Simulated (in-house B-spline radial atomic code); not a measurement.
# Pu⁵¹⁺: ionisation energy by several methods

Aim: the ionisation energy of Pu⁵¹⁺ by several methods, each as the difference of two self-consistent energies (Pu⁵¹⁺ and the next ion, [Kr] 4d6).

The numbers are computed with in-house B-spline radial atomic code version 1 (scalar-relativistic (X2C), several functionals, spin-polarised; spherical all-electron atom at the radial basis limit), except any that are marked as measured or tabulated.

## (1) The system

```
element       : plutonium (Z = 94)
charge        : +51
electrons     : 43
configuration : [Kr] 4d7
nucleus       : Fermi, rms radius 5.895 fm
```

The outer shells:

[Kr] 4d7
```
[Kr] core
4d [↑↓][↑↓][↑ ][↑ ][↑ ]
```

Where spins are not typed, each open shell is filled with up spins first.

## (2) LDA (VWN5)

Settings of the run:

```ini
Z = 94
electrons = 43.0
configuration = [Kr] 4d7
hamiltonian = x2c
method = lda,vwn
spin_polarised = True
nucleus = fermi
rms_radius = 5.8948
mass_number = 244
atomic_mass = 244.064204401
speed_of_light = 137.035999084
```

## (3) OLYP, a GGA

Settings: those of step 2 with these lines changed.

```diff
@@ -4,3 +4,3 @@
 hamiltonian = x2c
-method = lda,vwn
+method = optx,lyp
 spin_polarised = True
```

## (4) M06-L, a meta-GGA

Settings: those of step 3 with these lines changed.

```diff
@@ -4,3 +4,3 @@
 hamiltonian = x2c
-method = optx,lyp
+method = m06l
 spin_polarised = True
```

## (5) PW91, a GGA

Settings: those of step 4 with these lines changed.

```diff
@@ -4,3 +4,3 @@
 hamiltonian = x2c
-method = m06l
+method = pw91,pw91
 spin_polarised = True
```

## (6) BLYP, a GGA

Settings: those of step 5 with these lines changed.

```diff
@@ -4,3 +4,3 @@
 hamiltonian = x2c
-method = pw91,pw91
+method = b88,lyp
 spin_polarised = True
```

**Question.** The tabulated ionisation energy is 2997 ± 4 eV (tabulated theoretical; NIST Atomic Spectra Database). What does each method give, and which comes nearest?

As calculated:

| method | rung | total energy (hartree) | ΔSCF (eV) | −ε highest (eV) | ΔSCF less tabulated (eV) |
| --- | --- | --- | --- | --- | --- |
| LDA (VWN5) | LDA | -27713.1735 | 3019.07 | 2982.20 (4d down) | +22.07 |
| OLYP | GGA | -27737.1022 | 3022.64 | 2985.99 (4d down) | +25.64 |
| PW91 | GGA | -27732.8186 | 3019.25 | 2982.51 (4d down) | +22.25 |
| BLYP | GGA | -27732.6064 | 3018.46 | 2981.72 (4d down) | +21.46 |
| M06-L | meta-GGA | -27728.9497 | 3018.81 | 2982.89 (4d down) | +21.81 |

What this shows: Tables give 2997 ± 4 eV (tabulated theoretical; NIST Atomic Spectra Database) for the ionisation energy. BLYP misses by +21.46 eV, the least, and OLYP by +25.64 eV (0.86 %), the most. Mean absolute error by rung (exchange-only levels left out): LDA 22.07 eV, GGA 23.12 eV, meta-GGA 21.81 eV. All methods miss on the same side by much the same amount, which points to something that they share. Relativistic terms that these runs lack, spin-orbit coupling above all, can be far larger than the gaps between close methods, so the nearest may be so by luck. Spin-orbit coupling is left out. Open shells are averaged (over orientations, and over spins where the run is restricted), while tables refer to the lowest levels.

Members of this set that are not shown: 2 used exact exchange with fractional occupations of an open shell, which is unsound here.

Cost: 5 timed runs behind this needed 0.16 to 2 s of wall time each (median 0.17 s), on one thread (processor not recorded).
